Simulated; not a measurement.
# Li2GeN: one candidate of a structure search, part 2 of 2

The task: take a trial cell of Li2GeN to zero force and stress.

DFT PBE, scalar-relativistic, plane waves, PAW. The steps go on from the part before.

## Step 4: Another rough relaxation

The end of the coarse run is made exact in the group found at a tolerance of 0.06 Å and reduced to its primitive cell.

The input, input.yaml:

```yaml
crystal:
  lattice:
    - [3.1338541172, 0.0, 0.0]
    - [0.0, 3.6276710621, 0.0]
    - [0.0, 0.0, 4.8352255111]
  atoms:
    - { symbol: Li, position: [0.0, 0.5, 0.8138658177] }
    - { symbol: Li, position: [0.5, 0.5, 0.3861119716] }
    - { symbol: Ge, position: [0.0, 0.0, 0.2702710865] }
    - { symbol: "N", position: [0.5, 0.0, 0.5297511242] }
basis:
  ecutwfc: 420
kpoints:
  mp_grid: { grid: [6, 6, 4] }
hamiltonian:
  xc: pbe
scf:
  occupations: { method: gaussian, width: 0.1 }
  lower_state_search: "off"
output:
  forces: true
  stress: true
  eigenvalues: true
relax:
  adjacent_minimum: "off"
  f_tol: 0.04
  max_steps: 70
  cell: { stress_tol: 0.4 }
```

Started as:

```bash
dft run input.yaml --threads 1 --pin off --max-ram 2560MiB --backend cpu --events-out ev --progress --plain --runs-dir out
```

Log (excerpt; [...] marks lines left out):

```text
Warning: RAYON_NUM_THREADS=1 ignored (pool sized by the plan → 1); use --threads N
[...]
Pseudopotentials: kind: paw
Pseudopotential: Li, paw, valence charge 3, recommended cutoff 420 eV (normal), Li.paw
Pseudopotential: Ge, paw, valence charge 14, recommended cutoff 420 eV (normal), Ge.paw
Pseudopotential: N, paw, valence charge 5, recommended cutoff 420 eV (normal), N.paw
Functional definition: PBE
[...]
Crystal: 4 atoms, lattice volume = 54.970 Å³
[...]
  F+E_penalty+E_count = -5088.80128241 eV   max|allowed force component| = 7.743e-3 eV/Å   (the final SCF, on the basis selected at the relaxed cell)
  cell:  # Å, volume = 54.9718 Å³
    - [3.124802578262971, 0.0, 0.0]
    - [0.0, 3.627456958619522, 0.0]
    - [0.0, 0.0, 4.849700552059223]
  atoms:
    - { symbol: Li, position: [0.0, 0.5, 0.8137832774361021] }
    - { symbol: Li, position: [0.5, 0.5, 0.3860243454815812] }
    - { symbol: Ge, position: [0.0, 0.0, 0.2701013970552241] }
    - { symbol: N, position: [0.5, 0.0, 0.5300909800270924] }
```

Wall time 31 s (1 thread of Intel Xeon at 2.50GHz (Skylake/Cascade Lake), shared host); peak memory 0.4 GiB.

Step by step:

| step | E - E(step 1) (eV/cell) | largest force component (eV/Å) | pressure (GPa) | volume (Å³) |
| --- | --- | --- | --- | --- |
| 1 | 0.0000 | 0.0518 | 0.03 | 54.97 |
| 2 | -0.0003 | 0.0077 | 0.03 | 54.97 |
| 3 | -0.0003 | 0.0077 | 0.03 | 54.97 |

Step 1 is the start. Step 3 repeats the geometry before it on a plane-wave basis chosen anew for that cell, so its energy need not be comparable with the rows above.

|  | before | after | change |
| --- | --- | --- | --- |
| a (Å) | 3.134 | 3.125 | -0.3 % |
| b (Å) | 3.628 | 3.627 | 0.0 % |
| c (Å) | 4.835 | 4.850 | +0.3 % |
| volume (Å³/atom) | 13.74 | 13.74 | 0.0 % |
| shortest distance (Å) | 1.942 | 1.944 | +0.1 % |
| space group (0.01 Å) | Pmm2 | Pmm2 | same |

The run keeps the 4 symmetry operations of the start, so it could not have lowered the symmetry.

## Step 5: Relaxation on the finer mesh

The end of the coarse run is made exact in the group found at a tolerance of 0.06 Å and reduced to its primitive cell.

The input, input.yaml:

```yaml
crystal:
  lattice:
    - [3.1248025783, 0.0, 0.0]
    - [0.0, 3.6274569586, 0.0]
    - [0.0, 0.0, 4.8497005521]
  atoms:
    - { symbol: Li, position: [0.0, 0.5, 0.8137832774] }
    - { symbol: Li, position: [0.5, 0.5, 0.3860243455] }
    - { symbol: Ge, position: [0.0, 0.0, 0.2701013971] }
    - { symbol: "N", position: [0.5, 0.0, 0.53009098] }
basis:
  ecutwfc: 420
kpoints:
  mp_grid: { grid: [14, 12, 10] }
hamiltonian:
  xc: pbe
scf:
  occupations: { method: gaussian, width: 0.1 }
output:
  forces: true
  stress: true
  eigenvalues: true
  write_density: true
  write_potential: true
  elf: true
  volumetric_format: npy
relax:
  adjacent_minimum: "off"
  f_tol: 0.01
  max_steps: 80
  cell: { stress_tol: 0.05 }
```

Started as:

```bash
dft run input.yaml --threads 1 --pin off --max-ram 2560MiB --backend cpu --events-out ev --progress --plain --runs-dir out
```

Log:

```text
Warning: RAYON_NUM_THREADS=1 ignored (pool sized by the plan → 1); use --threads N
[... 10 set-up lines as earlier in the session ...]
Crystal: 4 atoms, lattice volume = 54.972 Å³
Basis set: ecut = 420 eV, 1059 PW (Γ), exchange–correlation on 48×50×72 points (8 copies of the dense FFT grid, shifted against one another)
Bands: 17, of which v1, the nominal top of the filled ones, is band 13 counted from 1 (12 counted from 0)
[... 2 set-up lines as earlier in the session ...]
k-points: 336 of 1680 (time reversal used)
[... 10 set-up lines as earlier in the session ...]
SCF iter   1: F=—  HF=-5088.777278 eV  |F-HF|=—  |Δ(HF+E_count)|=         —  Δρ=3.00e-3  dr2=7.10e-3  ethr=1.77e-3  ⟨swp⟩=5.4  Hψ=26918  notcnv=0
preconditioner: auto → Kerker (q_TF=auto, 2.393 Å⁻¹)  [metal: Δε(μ)=0.021 eV  Ē_g=10.074 eV  σ=0.100 eV  W_gap=0.12  n_scr=14 (ndim 8)  ℏωp=16.6 eV  f_vac=0.000  D(μ)=0.50/eV (n_scr^D=0)]
SCF iter   2: F=—  HF=-5088.776180 eV  |F-HF|=—  |Δ(HF+E_count)|=   1.10e-3  Δρ=1.88e-3  dr2=3.58e-3  ethr=2.84e-5  ⟨swp⟩=1.3  Hψ=9028  notcnv=0
SCF iter   3: F=—  HF=-5088.775863 eV  |F-HF|=—  |Δ(HF+E_count)|=   3.18e-4  Δρ=9.72e-4  dr2=6.67e-4  ethr=1.43e-5  ⟨swp⟩=2.0  Hψ=9022  notcnv=0
SCF iter   4: F=—  HF=-5088.775376 eV  |F-HF|=—  |Δ(HF+E_count)|=   4.87e-4  Δρ=4.51e-4  dr2=1.53e-4  ethr=2.67e-6  ⟨swp⟩=2.0  Hψ=8896  notcnv=0
SCF iter   5: F=—  HF=-5088.775370 eV  |F-HF|=—  |Δ(HF+E_count)|=   6.45e-6  Δρ=2.27e-4  dr2=2.43e-5  ethr=6.14e-7  ⟨swp⟩=2.0  Hψ=9121  notcnv=0
SCF iter   6: F=—  HF=-5088.775362 eV  |F-HF|=—  |Δ(HF+E_count)|=   7.60e-6  Δρ=5.45e-5  dr2=1.90e-6  ethr=9.73e-8  ⟨swp⟩=2.0  Hψ=9083  notcnv=0
SCF iter   7: F=-5088.775362 eV  HF=-5088.775362 eV  |F-HF|=2.75e-8  |Δ(HF+E_count)|=   1.40e-7  Δρ=9.17e-6  dr2=6.19e-8  ethr=4.00e-10  ⟨swp⟩=7.2  Hψ=35647  notcnv=0
SCF 1 converged in 7 iterations: F = -5088.775362 eV  dr2 = 6.19e-8
relax step   1: F+E_penalty+E_count = -5088.77536234 eV  Δ(F+E_penalty+E_count) = +0.000e0 eV  max|allowed force component| = 1.318e-1 eV/Å  Δτ_max = 0.0000 Å  P = +0.140 GPa  Ω = 54.972 Å³  (7 SCF iters, dr2 threshold 1.00e-7 eV, accepted)
Crystal: 4 atoms, lattice volume = 55.132 Å³
Basis set: ecut = 420 eV, 1067 PW (Γ), exchange–correlation on 48×50×72 points (8 copies of the dense FFT grid, shifted against one another)
[... 2 set-up lines as earlier in the session ...]
iter 1 solved again at ethr=4.16e-6 eV; its pass at ethr=3.10e-3 eV (dr2=1.04e-3 eV) is discarded
SCF iter   1: F=—  HF=-5088.777290 eV  |F-HF|=—  |Δ(HF+E_count)|=         —  Δρ=2.14e-3  dr2=1.08e-3  ethr=4.16e-6  ⟨swp⟩=1.7  Hψ=32252  notcnv=0
preconditioner: auto → Kerker (q_TF=auto, 2.391 Å⁻¹)  [metal: Δε(μ)=0.033 eV  Ē_g=10.078 eV  σ=0.100 eV  W_gap=0.18  n_scr=14 (ndim 8)  ℏωp=16.6 eV  f_vac=0.000  D(μ)=0.48/eV (n_scr^D=0)]
SCF iter   2: F=—  HF=-5088.777177 eV  |F-HF|=—  |Δ(HF+E_count)|=   1.14e-4  Δρ=1.11e-3  dr2=4.08e-4  ethr=4.16e-6  ⟨swp⟩=1.0  Hψ=5712  notcnv=0
SCF iter   3: F=—  HF=-5088.777131 eV  |F-HF|=—  |Δ(HF+E_count)|=   4.59e-5  Δρ=1.66e-4  dr2=3.95e-5  ethr=1.63e-6  ⟨swp⟩=2.3  Hψ=9234  notcnv=0
SCF iter   4: F=—  HF=-5088.777126 eV  |F-HF|=—  |Δ(HF+E_count)|=   5.02e-6  Δρ=1.03e-4  dr2=9.97e-6  ethr=1.58e-7  ⟨swp⟩=2.2  Hψ=8164  notcnv=0
SCF iter   5: F=—  HF=-5088.777120 eV  |F-HF|=—  |Δ(HF+E_count)|=   5.45e-6  Δρ=3.87e-5  dr2=1.45e-6  ethr=3.99e-8  ⟨swp⟩=2.0  Hψ=9084  notcnv=0
SCF iter   6: F=-5088.777121 eV  HF=-5088.777121 eV  |F-HF|=1.24e-8  |Δ(HF+E_count)|=   1.57e-7  Δρ=1.31e-5  dr2=1.13e-7  ethr=1.60e-9  ⟨swp⟩=9.0  Hψ=38731  notcnv=0
SCF 2 converged in 6 iterations: F = -5088.777121 eV  dr2 = 1.13e-7
relax step   2: F+E_penalty+E_count = -5088.77712051 eV  Δ(F+E_penalty+E_count) = -1.758e-3 eV  max|allowed force component| = 6.972e-2 eV/Å  Δτ_max = 0.0167 Å  P = -0.016 GPa  Ω = 55.132 Å³  energy of the carried Pulay correction = -1.808e-4 eV  (6 SCF iters, dr2 threshold 4.00e-7 eV, accepted)
Crystal: 4 atoms, lattice volume = 55.030 Å³
Basis set: ecut = 420 eV, 1063 PW (Γ), exchange–correlation on 48×50×72 points (8 copies of the dense FFT grid, shifted against one another)
iter 1 solved again at ethr=3.42e-6 eV; its pass at ethr=3.10e-3 eV (dr2=8.55e-4 eV) is discarded
SCF iter   1: F=—  HF=-5088.778231 eV  |F-HF|=—  |Δ(HF+E_count)|=         —  Δρ=9.58e-4  dr2=8.75e-4  ethr=3.42e-6  ⟨swp⟩=2.8  Hψ=32416  notcnv=0
preconditioner: auto → Kerker (q_TF=auto, 2.392 Å⁻¹)  [metal: Δε(μ)=0.036 eV  Ē_g=10.070 eV  σ=0.100 eV  W_gap=0.20  n_scr=14 (ndim 8)  ℏωp=16.6 eV  f_vac=0.000  D(μ)=0.48/eV (n_scr^D=0)]
SCF iter   2: F=—  HF=-5088.778125 eV  |F-HF|=—  |Δ(HF+E_count)|=   1.06e-4  Δρ=5.02e-4  dr2=3.36e-4  ethr=3.42e-6  ⟨swp⟩=1.0  Hψ=5712  notcnv=0
SCF iter   3: F=—  HF=-5088.778044 eV  |F-HF|=—  |Δ(HF+E_count)|=   8.02e-5  Δρ=1.14e-4  dr2=2.87e-5  ethr=1.35e-6  ⟨swp⟩=1.5  Hψ=5912  notcnv=0
SCF iter   4: F=—  HF=-5088.778034 eV  |F-HF|=—  |Δ(HF+E_count)|=   1.01e-5  Δρ=4.67e-5  dr2=1.62e-6  ethr=1.15e-7  ⟨swp⟩=2.5  Hψ=7164  notcnv=0
SCF iter   5: F=—  HF=-5088.778034 eV  |F-HF|=—  |Δ(HF+E_count)|=   1.88e-7  Δρ=2.60e-5  dr2=3.43e-7  ethr=6.49e-9  ⟨swp⟩=2.0  Hψ=9121  notcnv=0
SCF iter   6: F=-5088.778034 eV  HF=-5088.778034 eV  |F-HF|=2.80e-8  |Δ(HF+E_count)|=   2.26e-7  Δρ=9.17e-6  dr2=5.15e-8  ethr=1.22e-9  ⟨swp⟩=8.2  Hψ=37275  notcnv=0
SCF 3 converged in 6 iterations: F = -5088.778034 eV  dr2 = 5.15e-8
relax step   3: F+E_penalty+E_count = -5088.77803427 eV  Δ(F+E_penalty+E_count) = -9.138e-4 eV  max|allowed force component| = 3.946e-2 eV/Å  Δτ_max = 0.0085 Å  P = -0.025 GPa  Ω = 55.030 Å³  energy of the carried Pulay correction = -6.540e-5 eV  (6 SCF iters, dr2 threshold 3.04e-7 eV, accepted)
[... 10 lines left out ...]
relax step   4: F+E_penalty+E_count = -5088.77831975 eV  Δ(F+E_penalty+E_count) = -2.855e-4 eV  max|allowed force component| = 2.767e-2 eV/Å  Δτ_max = 0.0083 Å  P = -0.060 GPa  Ω = 55.053 Å³  energy of the carried Pulay correction = -9.171e-5 eV  (6 SCF iters, dr2 threshold 9.73e-8 eV, accepted)
[... 10 lines left out ...]
relax step   5: F+E_penalty+E_count = -5088.77850044 eV  Δ(F+E_penalty+E_count) = -1.807e-4 eV  max|allowed force component| = 1.329e-2 eV/Å  Δτ_max = 0.0059 Å  P = -0.020 GPa  Ω = 54.995 Å³  energy of the carried Pulay correction = -2.617e-5 eV  (6 SCF iters, dr2 threshold 4.78e-8 eV, accepted)
[... 10 lines left out ...]
relax step   6: F+E_penalty+E_count = -5088.77849311 eV  Δ(F+E_penalty+E_count) = +7.326e-6 eV  max|allowed force component| = 2.370e-2 eV/Å  Δτ_max = 0.0027 Å  P = +0.063 GPa  Ω = 55.004 Å³  energy of the carried Pulay correction = -3.673e-5 eV  (6 SCF iters, dr2 threshold 1.70e-8 eV, accepted)
[... 11 lines left out ...]
relax step   7: F+E_penalty+E_count = -5088.77851985 eV  Δ(F+E_penalty+E_count) = -2.673e-5 eV  max|allowed force component| = 7.886e-4 eV/Å  Δτ_max = 0.0017 Å  P = +0.001 GPa  Ω = 55.008 Å³  energy of the carried Pulay correction = -4.066e-5 eV  (6 SCF iters, dr2 threshold 3.51e-8 eV, accepted)
Initial wavefunctions: pseudopotential atomic-orbital guess (no wavefunctions were taken with the density)
iter 1 solved again at ethr=1.95e-7 eV; its pass at ethr=3.10e-3 eV (dr2=4.88e-5 eV) is discarded
SCF iter   1: F=—  HF=-5088.777626 eV  |F-HF|=—  |Δ(HF+E_count)|=         —  Δρ=3.44e-4  dr2=1.76e-6  ethr=1.95e-7  ⟨swp⟩=3.0  Hψ=39663  notcnv=0
preconditioner: auto → Kerker (q_TF=auto, 2.392 Å⁻¹)  [metal: Δε(μ)=0.035 eV  Ē_g=10.090 eV  σ=0.100 eV  W_gap=0.20  n_scr=14 (ndim 8)  ℏωp=16.6 eV  f_vac=0.000  D(μ)=0.48/eV (n_scr^D=0)]
SCF iter   2: F=—  HF=-5088.778360 eV  |F-HF|=—  |Δ(HF+E_count)|=   7.34e-4  Δρ=1.74e-4  dr2=3.59e-7  ethr=7.03e-9  ⟨swp⟩=2.0  Hψ=8820  notcnv=0
SCF iter   3: F=—  HF=-5088.778602 eV  |F-HF|=—  |Δ(HF+E_count)|=   2.42e-4  Δρ=1.79e-5  dr2=1.46e-8  ethr=1.44e-9  ⟨swp⟩=2.0  Hψ=9912  notcnv=0
SCF iter   4: F=—  HF=-5088.778604 eV  |F-HF|=—  |Δ(HF+E_count)|=   2.49e-6  Δρ=1.80e-6  dr2=4.70e-9  ethr=5.82e-11  ⟨swp⟩=2.1  Hψ=9730  notcnv=0
SCF iter   5: F=—  HF=-5088.778604 eV  |F-HF|=—  |Δ(HF+E_count)|=   6.58e-9  Δρ=9.76e-7  dr2=1.14e-9  ethr=1.88e-11  ⟨swp⟩=2.1  Hψ=9153  notcnv=0
SCF iter   6: F=—  HF=-5088.778604 eV  |F-HF|=—  |Δ(HF+E_count)|=  3.50e-10  Δρ=3.93e-7  dr2=1.68e-10  ethr=4.57e-12  ⟨swp⟩=2.0  Hψ=9138  notcnv=0
SCF iter   7: F=-5088.778604 eV  HF=-5088.778604 eV  |F-HF|=6.37e-12  |Δ(HF+E_count)|=  3.91e-11  Δρ=1.13e-7  dr2=1.24e-11  ethr=1.00e-12  ⟨swp⟩=5.8  Hψ=21920  notcnv=0
SCF 8 converged in 7 iterations: F = -5088.778604 eV  dr2 = 1.24e-11
relax step   8: F+E_penalty+E_count = -5088.77860424 eV  Δ(F+E_penalty+E_count) = -8.439e-5 eV  max|allowed force component| = 8.726e-4 eV/Å  Δτ_max = 0.0000 Å  P = +0.003 GPa  Ω = 55.008 Å³  stress off target by 1.41e-2 GPa  SCF on the basis re-selected at this cell (its energy is not comparable with the rows above)  (7 SCF iters)
basis re-selected at this cell: Δ(F+E_penalty+E_count) = -8.439e-5 eV, ΔP = +0.002 GPa vs the last step (what re-selecting the basis moved, of the pressure what is left beyond the Pulay correction that the steps carried, after the strain that the cell walked since its last selection, with what the two solves' SCF thresholds leave and, on support functions, any second-order correction that the steps lacked; it is no measure of the basis error at this ecutwfc). This SCF's stress stands 1.41e-2 GPa from its target on what of the cell is left free (relax.cell.stress_tol is 5.00e-2 GPa) and its largest allowed force component is 8.73e-4 eV/Å (relax.f_tol is 1.00e-2 eV/Å): within both
SCF converged after 7 iterations
Free energy (F): -5088.778604 eV
Harris-Foulkes:  -5088.778604 eV  (|F-HF|=6.37e-12)
Internal energy: -5088.776227 eV  (E = F + TS)
E sigma→0 (E₀):  -5088.777416 eV
Entropy (-TS):   -0.002377 eV (-0.594 meV/atom)
Fermi energy:    5.997216 eV
--- Per-component energies (eV) ---
  E_band       = -346.889328
  E_kinetic    = 284.009770
  E_local      = -3283.866130  (includes V_loc(G=0)·N_el)
  E_nonlocal   = 397.460734
  E_hartree    = 1389.656139
  E_xc         = -157.361214
  E_vxc        = -168.911216  (∫ρ·V_xc dr)
  E_paw        = -2187.646133  (= ΣΔE_a)
  E_vpaw       = -354.895098  (= ΣTr[D̂ρ^β])
  E_aug_tail   = 0.000452  (compensation charges beyond the density's cutoff)
  E_ewald      = -1531.029845
  E_smearing   = -0.002377  (= −TS)
  E_closure    = 0.000000  (closes the sum)
  Σ components = -5088.778604   (vs F -5088.778604, Δ=0.00e0)
--- Forces (eV/Å), atoms counted from 1 ---
  atom   1  Li     0.00000000     0.00000000     0.00009959
  atom   2  Li    -0.00000000    -0.00000000    -0.00022239
  atom   3  Ge    -0.00000000     0.00000000    -0.00074934
  atom   4  N      0.00000000     0.00000000     0.00087282
  max |Σ_I F_I| component: 6.85e-7 eV/Å
--- Stress (GPa, compression-positive) ---
        0.011721       0.000000      -0.000000
        0.000000       0.011120      -0.000000
       -0.000000      -0.000000      -0.014062
  P = ⅓ Tr σ = 0.0029 GPa (0.029 kbar)
--- Band table (eV; the first three rows and the last of 336) ---
  k-point 0: bands = ["-41.0985", "-39.6855", "-18.6212", "-18.5527", "-18.5345", "-18.5115", "-18.5070", "-9.3836", "-1.3777", "2.2412", "2.9464", "3.0743", "7.0056", "9.0959", "10.6179", "11.8551", "12.2736"]
  k-point 1: bands = ["-41.0985", "-39.6856", "-18.6212", "-18.5527", "-18.5345", "-18.5115", "-18.5070", "-9.3784", "-1.4550", "2.2510", "3.0792", "3.0950", "6.9620", "9.0335", "10.6289", "11.9250", "12.2284"]
  k-point 2: bands = ["-41.0984", "-39.6856", "-18.6212", "-18.5527", "-18.5345", "-18.5116", "-18.5068", "-9.3646", "-1.6415", "2.2769", "3.0916", "3.4839", "6.8336", "8.8762", "10.6782", "12.0993", "12.1131"]
  k-point 335: bands = ["-41.0934", "-39.6775", "-18.5944", "-18.5781", "-18.5377", "-18.5126", "-18.4801", "-7.9813", "-2.4274", "2.0666", "3.0764", "3.0869", "3.3397", "8.1478", "10.0086", "10.2103", "12.6359"]
--- Relaxed structure (7 steps of the walk, 7 accepted, 1 SCFs on fresh bases) ---
  F+E_penalty+E_count = -5088.77860424 eV   max|allowed force component| = 8.726e-4 eV/Å   (the final SCF, on the basis selected at the relaxed cell)
  cell:  # Å, volume = 55.0079 Å³
    - [3.1418481462308567, -7.179924955342168e-19, 5.932581822965528e-19]
    - [-8.334884553139048e-19, 3.6424717517870766, 3.108681644445456e-33]
    - [9.20738018523616e-19, 4.156127904323596e-33, 4.806659251167902]
  atoms:
    - { symbol: Li, position: [1.7358316398365886e-19, 0.5000000000000001, 0.8117684630901191] }
    - { symbol: Li, position: [0.5, 0.5000000000000001, 0.38083843775434995] }
    - { symbol: Ge, position: [-3.8055131408082593e-19, 4.8100945003157535e-34, 0.2745185318938228] }
    - { symbol: N, position: [0.5, -5.23791123099069e-34, 0.5328745672617083] }
```

Run time: 9.3 min. Hardware: 1 thread of Intel Xeon at 2.50GHz (Skylake/Cascade Lake), shared host; peak memory 0.66 GiB.

The steps of the relaxation:

| step | E - E(step 1) (eV/cell) | largest force component (eV/Å) | pressure (GPa) | volume (Å³) |
| --- | --- | --- | --- | --- |
| 1 | 0.0000 | 0.1318 | 0.14 | 54.97 |
| 2 | -0.0018 | 0.0697 | -0.02 | 55.13 |
| 3 | -0.0027 | 0.0395 | -0.02 | 55.03 |
| 4 | -0.0030 | 0.0277 | -0.06 | 55.05 |
| 5 | -0.0031 | 0.0133 | -0.02 | 54.99 |
| 6 | -0.0031 | 0.0237 | 0.06 | 55.00 |
| 7 | -0.0032 | 0.0008 | 0.00 | 55.01 |
| 8 | -0.0032 | 0.0009 | 0.00 | 55.01 |

Step 1 is the start. Step 8 repeats the geometry before it on a plane-wave basis chosen anew for that cell, so its energy need not be comparable with the rows above.

|  | before | after | change |
| --- | --- | --- | --- |
| a (Å) | 3.125 | 3.142 | +0.5 % |
| b (Å) | 3.627 | 3.642 | +0.4 % |
| c (Å) | 4.850 | 4.807 | -0.9 % |
| volume (Å³/atom) | 13.74 | 13.75 | +0.1 % |
| shortest distance (Å) | 1.944 | 1.962 | +1.0 % |
| space group (0.01 Å) | Pmm2 | Pmm2 | same |

The run keeps the 4 symmetry operations of the start, so it could not have lowered the symmetry.

Density in a lattice plane of the grid's cell (edges 3.14 and 4.81 Å, at 0.000 of the third edge), which holds Ge and N.

Ten even steps from '0' (0.02 e/Å³) to '9' (44.75 e/Å³):
```
0000000000000000
0000000000000000
0000000000000000
0000000000000000
0000000000000000
0000000000000000
0000000000000000
0000000000000000
0000000000000000
0000000000000000
0000000000000000
0000000000000000
3200000000000002
9610000000000016
9610000000000016
3200000000000002
0000000000000000
0000000000000000
0000000000000000
0000000000000000
```
Columns run along the first of these edges and rows up along the second, over one cell in 16 and 20 even steps from the bottom left corner. Atoms in the plane (fractional): Ge at (1.00, 0.27), N at (0.50, 0.53).

ELF in the same plane.

Ten even steps from ' ' (0.01) to '@' (0.85):
```
####**==::..          ..::==**##
==--::..                  ..::--
..          ..........          
        ..::--++++++--::..      
      ..--**##%%%%%%##**--..    
    ..--**%%@@@@@@@@@@%%**--..  
    ::++##@@@@@@@@@@@@@@##++::  
  ..--**%%@@@@##**##@@@@%%**--..
....--**%%@@##--..--##@@%%**--..
::::--**%%@@##--..--##@@%%**--::
::::--++##@@%%##**##%%@@##++--::
..::::--++##@@%%%%%%@@##++--::::
    ..--==++**######**++==--..  
..    ::----==========----::    
      ::------::::::------::    
    ::--====--::..::--====--::  
----==++++==--......--==++++==--
**********++--..  ..--++********
%%%%%%%%##++::      ::++##%%%%%%
@@@@%%##++--..      ..--++##%%@@
```
Columns run along the first of these edges and rows up along the second, over one cell in 16 and 20 even steps from the bottom left corner. Atoms in the plane (fractional): Ge at (1.00, 0.27), N at (0.50, 0.53).

Both are smooth fields of the valence electrons: close to the nuclei they are not physical.

Outside the cores ELF peaks at 0.88 beside N, off the lines to its neighbours, 0.8 Å from N; 0.82 on the Ge–Li line, 1.4 Å from Ge; 0.81 beside Ge, off the lines to its neighbours, 1.4 Å from Ge.

## Step 6: Changing settings: ecutwfc 25.7 Ry

The input, input.yaml:

```yaml
crystal:
  lattice:
    - [3.1418481462, 0.0, 0.0]
    - [0.0, 3.6424717518, 0.0]
    - [0.0, 0.0, 4.8066592512]
  atoms:
    - { symbol: Li, position: [0.0, 0.5, 0.8117684631] }
    - { symbol: Li, position: [0.5, 0.5, 0.3808384378] }
    - { symbol: Ge, position: [0.0, 0.0, 0.2745185319] }
    - { symbol: "N", position: [0.5, 0.0, 0.5328745673] }
basis:
  ecutwfc: "25.7 Ry"
kpoints:
  mp_grid: { grid: [14, 12, 10] }
hamiltonian:
  xc: pbe
scf:
  occupations: { method: gaussian, width: 0.1 }
output:
  forces: true
  eigenvalues: true
  stress: true
```

Started as:

```bash
dft run input.yaml --threads 1 --pin off --max-ram 2560MiB --backend cpu --events-out ev --progress --plain --runs-dir out
```

Log (excerpt; [...] marks lines left out):

```text
Warning: basis.ecutwfc = 349.6663132609458 eV is below the records' recommended 420 eV, and the density's cutoff is lower with it unless basis.ecutrho_ratio is high enough to keep the records' density cutoff: compare with a run at a higher cutoff
Warning: RAYON_NUM_THREADS=1 ignored (pool sized by the plan → 1); use --threads N
[...]
[... 3 set-up lines as earlier in the session ...]
[...]
  atom   2  Li    -0.00000000     0.00000000    -0.00224740
  atom   3  Ge    -0.00000000     0.00000000     0.00416115
  atom   4  N      0.00000000     0.00000000    -0.00232536
[...]
--- Stress (GPa, compression-positive) ---
       -0.058908       0.000000      -0.000000
        0.000000       0.039486       0.000000
       -0.000000       0.000000      -0.033610
  P = ⅓ Tr σ = -0.0177 GPa (-0.177 kbar)
--- Band table (eV; the first three rows and the last of 336) ---
  k-point 0: bands = ["-41.0985", "-39.6867", "-18.6427", "-18.5744", "-18.5562", "-18.5331", "-18.5288", "-9.3934", "-1.3817", "2.2404", "2.9458", "3.0727", "7.0021", "9.0962", "10.6166", "11.8549", "12.2742"]
[...]
```

Wall time 45 s (1 thread of Intel Xeon at 2.50GHz (Skylake/Cascade Lake), shared host); peak memory 0.55 GiB.

| run | ending | energy change | pressure (GPa) | gap (eV) | force (eV/Å) | cycles | time |
| --- | --- | --- | --- | --- | --- | --- | --- |
| step 5 | converged | 0 | 0.0 | 0.00 | 0.00 | - | 9.3 min |
| variant | converged | +16.5 meV/atom | 0.0 | 0.00 | 0.00 | 8 | 45 s |

Changing the cutoff moves the energy by +16.5 meV/atom. The lower cutoff gives the higher energy: the smaller basis describes the state less well. The log warns that the cutoff is under what these potentials recommend, so the shift is basis error. The variant is not converged in its settings.

## Step 7: What came out

What follows sums up all 2 parts. Changes of volume or cell count from the first structure of part 1.

| quantity | value |
| --- | --- |
| symmetry at the end (tolerance 0.05 Å) | space group Pmm2 (No. 25) |
| conventional cell | a = 3.142 Å, b = 3.642 Å, c = 4.807 Å, α = 90.00°, β = 90.00°, γ = 90.00° |
| volume | 13.75 Å³/atom |
| energy over the elements (uncorrected; H, N, O, F and Cl as molecules) | -0.10 eV/atom |
| gap on the mesh | none (metal) |

What this shows: The space group Pmm2 (No. 25) is kept, and the volume per atom shrinks by 1.8 % from the first guess. It lies below the elements, which doesn't yet make it stable: competing phases were not computed in this session. No finished test with a distortion of lower symmetry is shown, so the end may be a saddle point. The final runs have no spin polarisation, so no magnetic state was tried and one may lie lower.
